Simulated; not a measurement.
# Be: energies, forces and stress near the listed structure, part 2 of 2

A set of self-consistent runs on Be under moves of single atoms, random distortions, further strains and shifts, swapped elements, distortions that keep the symmetry, to map its energy surface near the listed cell.

DFT PBE, scalar-relativistic, plane waves, PAW. The steps go on from the part before.

**9. A change within the space group**

Against the listed cell: strain xx, yy, zz, yz, xz, xy = -0.7, -0.7, -2.2, +0.0, +0.0, +0.0 %; atoms moved by 0.03 Å root mean square, at most 0.03 Å.

Contents of input.yaml:

```yaml
crystal:
  lattice:
    - [3.7202865569, 0.0, 0.0]
    - [0.0, 3.7202865569, 0.0]
    - [0.0, 0.0, 2.2309093376]
  atoms:
    - { symbol: Be, position: [0.2917463356, 0.2917463356, 0.0] }
    - { symbol: Be, position: [0.7082536644, 0.7082536644, 0.0] }
    - { symbol: Be, position: [0.2082536644, 0.7917463356, 0.5] }
    - { symbol: Be, position: [0.7917463356, 0.2082536644, 0.5] }
basis:
  ecutwfc: 420
kpoints:
  mp_grid: { grid: [12, 12, 18] }
hamiltonian:
  xc: pbe
scf:
  occupations: { method: gaussian, width: 0.1 }
output:
  forces: true
  stress: true
  eigenvalues: true
  populations: true
```

The run is started by

```
$ dft run input.yaml --threads 1 --pin off --max-ram 1331MiB --backend cpu --events-out ev --progress --plain --runs-dir out
```

What it wrote, shortened:

```text
Warning: RAYON_NUM_THREADS=1 ignored (pool sized by the plan → 1); use --threads N
[...]
Pseudopotentials: kind: paw
Pseudopotential: Be, paw, valence charge 2, recommended cutoff 420 eV (normal), Be.paw
Functional definition: PBE
[...]
Crystal: 4 atoms, lattice volume = 30.877 Å³
Basis set: ecut = 420 eV, 607 PW (Γ), exchange–correlation on 50×50×30 points (8 copies of the dense FFT grid, shifted against one another)
Bands: 8, of which v1, the nominal top of the filled ones, is band 4 counted from 1 (3 counted from 0)
Symmetry: 16 space group operations
Space group: P42/mnm (ITA 136), of the structure as read, at distance tolerance 3.1e-5 Å
k-points: 280 of 2592
[...]
SCF iter   1: F=—  HF=-370.816294 eV  |F-HF|=—  |Δ(HF+E_count)|=         —  Δρ=1.70e-3  dr2=5.61e-4  ethr=1.77e-3  ⟨swp⟩=5.4  Hψ=16193  notcnv=0
[...]
SCF converged after 6 iterations
Free energy (F): -370.816320 eV
[...]
E sigma→0 (E₀):  -370.815378 eV
Entropy (-TS):   -0.001885 eV (-0.471 meV/atom)
Fermi energy:    8.265956 eV
[...]
--- Forces (eV/Å), atoms counted from 1 ---
  atom   1  Be     0.17122814     0.17122814     0.00000000
  atom   2  Be    -0.17122814    -0.17122814     0.00000000
  atom   3  Be    -0.17122814     0.17122814     0.00000000
  atom   4  Be     0.17122814    -0.17122814     0.00000000
[...]
--- Stress (GPa, compression-positive) ---
        2.905512       0.000000       0.000000
        0.000000       2.905512       0.000000
        0.000000       0.000000       7.859694
  P = ⅓ Tr σ = 4.5569 GPa (45.569 kbar)
--- Band table (eV; the first three rows and the last of 280) ---
  k-point 0: bands = ["-3.1294", "3.0709", "3.5206", "7.3090", "7.3090", "12.7197", "12.7197", "15.9380"]
[...]
--- Löwdin populations: 4 sites ---
  site symbol       q [e]
     0     Be      1.2780
     1     Be      1.2780
     2     Be      1.2780
     3     Be      1.2780
  spilling = 0.361017 (of n_electrons = 8.000000)
```

Run time: 14 s. Hardware: 1 thread of an x86-64 CPU, shared host; peak memory 0.35 GiB.

Per atom:

| atom | Löwdin electrons |
| --- | --- |
| Be1 | 1.28 |
| Be2 | 1.28 |
| Be3 | 1.28 |
| Be4 | 1.28 |

The Löwdin counts miss 2.89 of the 8 electrons, which the atomic orbitals do not span, so they are no charges.

**10. Changed: ecutrho_ratio 8, occupations.method fermi_dirac, occupations.width 0.025**

Changes to input.yaml since step 9:

```diff
@@ -12,2 +12,3 @@
   ecutwfc: 420
+  ecutrho_ratio: 8
 kpoints:
@@ -17,7 +18,6 @@
 scf:
-  occupations: { method: gaussian, width: 0.1 }
+  occupations: { method: fermi_dirac, width: 0.025 }
 output:
   forces: true
+  eigenvalues: true
   stress: true
-  eigenvalues: true
-  populations: true
```

The run is started by

```
$ dft run input.yaml --threads 1 --pin off --max-ram 1331MiB --backend cpu --events-out ev --progress --plain --runs-dir out
```

What it wrote, shortened:

```text
Warning: RAYON_NUM_THREADS=1 ignored (pool sized by the plan → 1); use --threads N
[...]
[... 3 set-up lines as earlier in the session ...]
[...]
Crystal: 4 atoms, lattice volume = 30.877 Å³
Basis set: ecut = 420 eV, 607 PW (Γ), exchange–correlation on 72×72×48 points (8 copies of the dense FFT grid, shifted against one another)
Bands: 8, of which v1, the nominal top of the filled ones, is band 4 counted from 1 (3 counted from 0)
[... 2 set-up lines as earlier in the session ...]
k-points: 280 of 2592
[...]
SCF iter   1: F=—  HF=-370.815722 eV  |F-HF|=—  |Δ(HF+E_count)|=         —  Δρ=1.71e-3  dr2=5.61e-4  ethr=1.77e-3  ⟨swp⟩=6.1  Hψ=16899  notcnv=0
[...]
the search or the solves at the SCF's close seem to have found levels that the self-consistency loop had missed (the run counts 1). By its estimate they hold under 1e-12 electrons; where the run keeps them, the occupations were computed again with them
[...]
SCF converged after 6 iterations
Free energy (F): -370.815770 eV
[...]
E sigma→0 (E₀):  -370.815383 eV
Entropy (-TS):   -0.000775 eV (-0.194 meV/atom)
Fermi energy:    8.269277 eV
[...]
--- Forces (eV/Å), atoms counted from 1 ---
  atom   1  Be     0.17022992     0.17022992     0.00000000
  atom   2  Be    -0.17022992    -0.17022992     0.00000000
  atom   3  Be    -0.17022992     0.17022992     0.00000000
  atom   4  Be     0.17022992    -0.17022992     0.00000000
[...]
--- Stress (GPa, compression-positive) ---
        2.879530       0.000000       0.000000
        0.000000       2.879530       0.000000
        0.000000       0.000000       7.876786
  P = ⅓ Tr σ = 4.5453 GPa (45.453 kbar)
--- Band table (eV; the first three rows and the last of 280) ---
  k-point 0: bands = ["-3.1294", "3.0709", "3.5207", "7.3089", "7.3089", "12.7197", "12.7197", "15.9380"]
[...]
```

Wall time 15 s (1 thread of an x86-64 CPU, shared host); peak memory 0.39 GiB.

| run | ending | energy change | pressure (GPa) | gap (eV) | force (eV/Å) | cycles | time |
| --- | --- | --- | --- | --- | --- | --- | --- |
| step 9 | converged | 0 | 4.6 | 0.00 | 0.24 | 6 | 14 s |
| variant | converged | 0.0 meV/atom (σ→0) | 4.5 | 0.00 | 0.24 | 6 | 15 s |

Changing the numerical grids and smearing leaves the energy as it was (0.0 meV/atom).

**11. A single atom displaced**

Against the listed cell: atom 1 (Be) moved by 0.09 Å.

Contents of input.yaml:

```yaml
crystal:
  lattice:
    - [3.746814, 0.0, 0.0]
    - [0.0, 3.746814, 0.0]
    - [0.0, 0.0, 2.28128]
  atoms:
    - { symbol: Be, position: [0.297408, 0.3214284077, 0.0] }
    - { symbol: Be, position: [0.702592, 0.702592, 0.0] }
    - { symbol: Be, position: [0.202592, 0.797408, 0.5] }
    - { symbol: Be, position: [0.797408, 0.202592, 0.5] }
basis:
  ecutwfc: 420
kpoints:
  mp_grid: { grid: [10, 10, 16] }
hamiltonian:
  xc: pbe
scf:
  occupations: { method: gaussian, width: 0.1 }
output:
  forces: true
  stress: true
  eigenvalues: true
```

The run is started by

```
$ dft run input.yaml --threads 1 --pin off --max-ram 1331MiB --backend cpu --events-out ev --progress --plain --runs-dir out
```

What it wrote, shortened:

```text
Warning: RAYON_NUM_THREADS=1 ignored (pool sized by the plan → 1); use --threads N
[...]
[... 3 set-up lines as earlier in the session ...]
[...]
Crystal: 4 atoms, lattice volume = 32.026 Å³
Basis set: ecut = 420 eV, 615 PW (Γ), exchange–correlation on 54×54×32 points (8 copies of the dense FFT grid, shifted against one another)
Bands: 8, of which v1, the nominal top of the filled ones, is band 4 counted from 1 (3 counted from 0)
[... 1 set-up line as earlier in the session ...]
Space group: Pm (ITA 6), of the structure as read, at distance tolerance 3.2e-5 Å
k-points: 468 of 1600 (time reversal used)
[...]
SCF iter   1: F=—  HF=-370.823006 eV  |F-HF|=—  |Δ(HF+E_count)|=         —  Δρ=1.51e-3  dr2=4.92e-4  ethr=1.77e-3  ⟨swp⟩=5.5  Hψ=27227  notcnv=0
[...]
SCF iter   6: F=-370.823061 eV  HF=-370.823061 eV  |F-HF|=1.67e-11  |Δ(HF+E_count)|=  1.12e-10  Δρ=5.69e-7  dr2=8.42e-11  ethr=9.49e-12  ⟨swp⟩=1.1  Hψ=11283  notcnv=0
[...]
SCF converged after 6 iterations
Free energy (F): -370.823061 eV
[...]
E sigma→0 (E₀):  -370.822251 eV
Entropy (-TS):   -0.001620 eV (-0.405 meV/atom)
Fermi energy:    7.792816 eV
[...]
--- Forces (eV/Å), atoms counted from 1 ---
  atom   1  Be    -0.14889820    -0.68207562    -0.00000000
  atom   2  Be     0.16732079     0.13571658     0.00000000
  atom   3  Be     0.03421274     0.49486053     0.00000000
  atom   4  Be    -0.05263565     0.05149894    -0.00000000
[...]
--- Stress (GPa, compression-positive) ---
       -0.395984      -0.205884       0.000000
       -0.205884       2.972267       0.000000
        0.000000       0.000000      -1.225778
  P = ⅓ Tr σ = 0.4502 GPa (4.502 kbar)
--- Band table (eV; the first three rows and the last of 468) ---
  k-point 0: bands = ["-3.2712", "2.9095", "3.5626", "6.6281", "6.9118", "12.7967", "12.9828", "15.1101"]
[...]
```

Run time: 27 s. Hardware: 1 thread of an x86-64 CPU, shared host; peak memory 0.48 GiB.

**12. Summary of results**

What follows sums up all 2 parts.

```
step                                                case  energy (meV/atom)  pressure (GPa)  largest force (eV/Å)  gap on the mesh (eV)
   2                      a distortion of lower symmetry               +0.0           -10.9                  0.71                  0.00
   6  substitution of an element, cell strained: Be → Ba                n/a             6.7                  0.26                  0.00
   7              random moves and strain, cell strained             +30.8*            -5.2                  1.50                  0.00
   8                     a change within the space group            -117.3*            -3.0                  0.05                  0.00
   9                     a change within the space group            -122.2*             4.6                  0.24                  0.00
  11                             a single atom displaced            -123.9*             0.5                  0.70                  0.00
```

Energies are counted from step 2, with the smearing taken to zero; a star marks another k mesh, which can shift energies by itself, so starred rows don't rank against the others. Other atoms or functionals have another zero of energy (n/a). A gap of 0.00 means none on the mesh at this level.

Among the distorted cells of the listed formula and level the largest force, 1.50 eV/Å, acts on Be1 in step 7. The pressure is 4.6 GPa in the smallest cell and -10.9 GPa in the largest; between them shape and moved atoms count too. The distorted cells of the listed formula and level show no gap on the mesh.
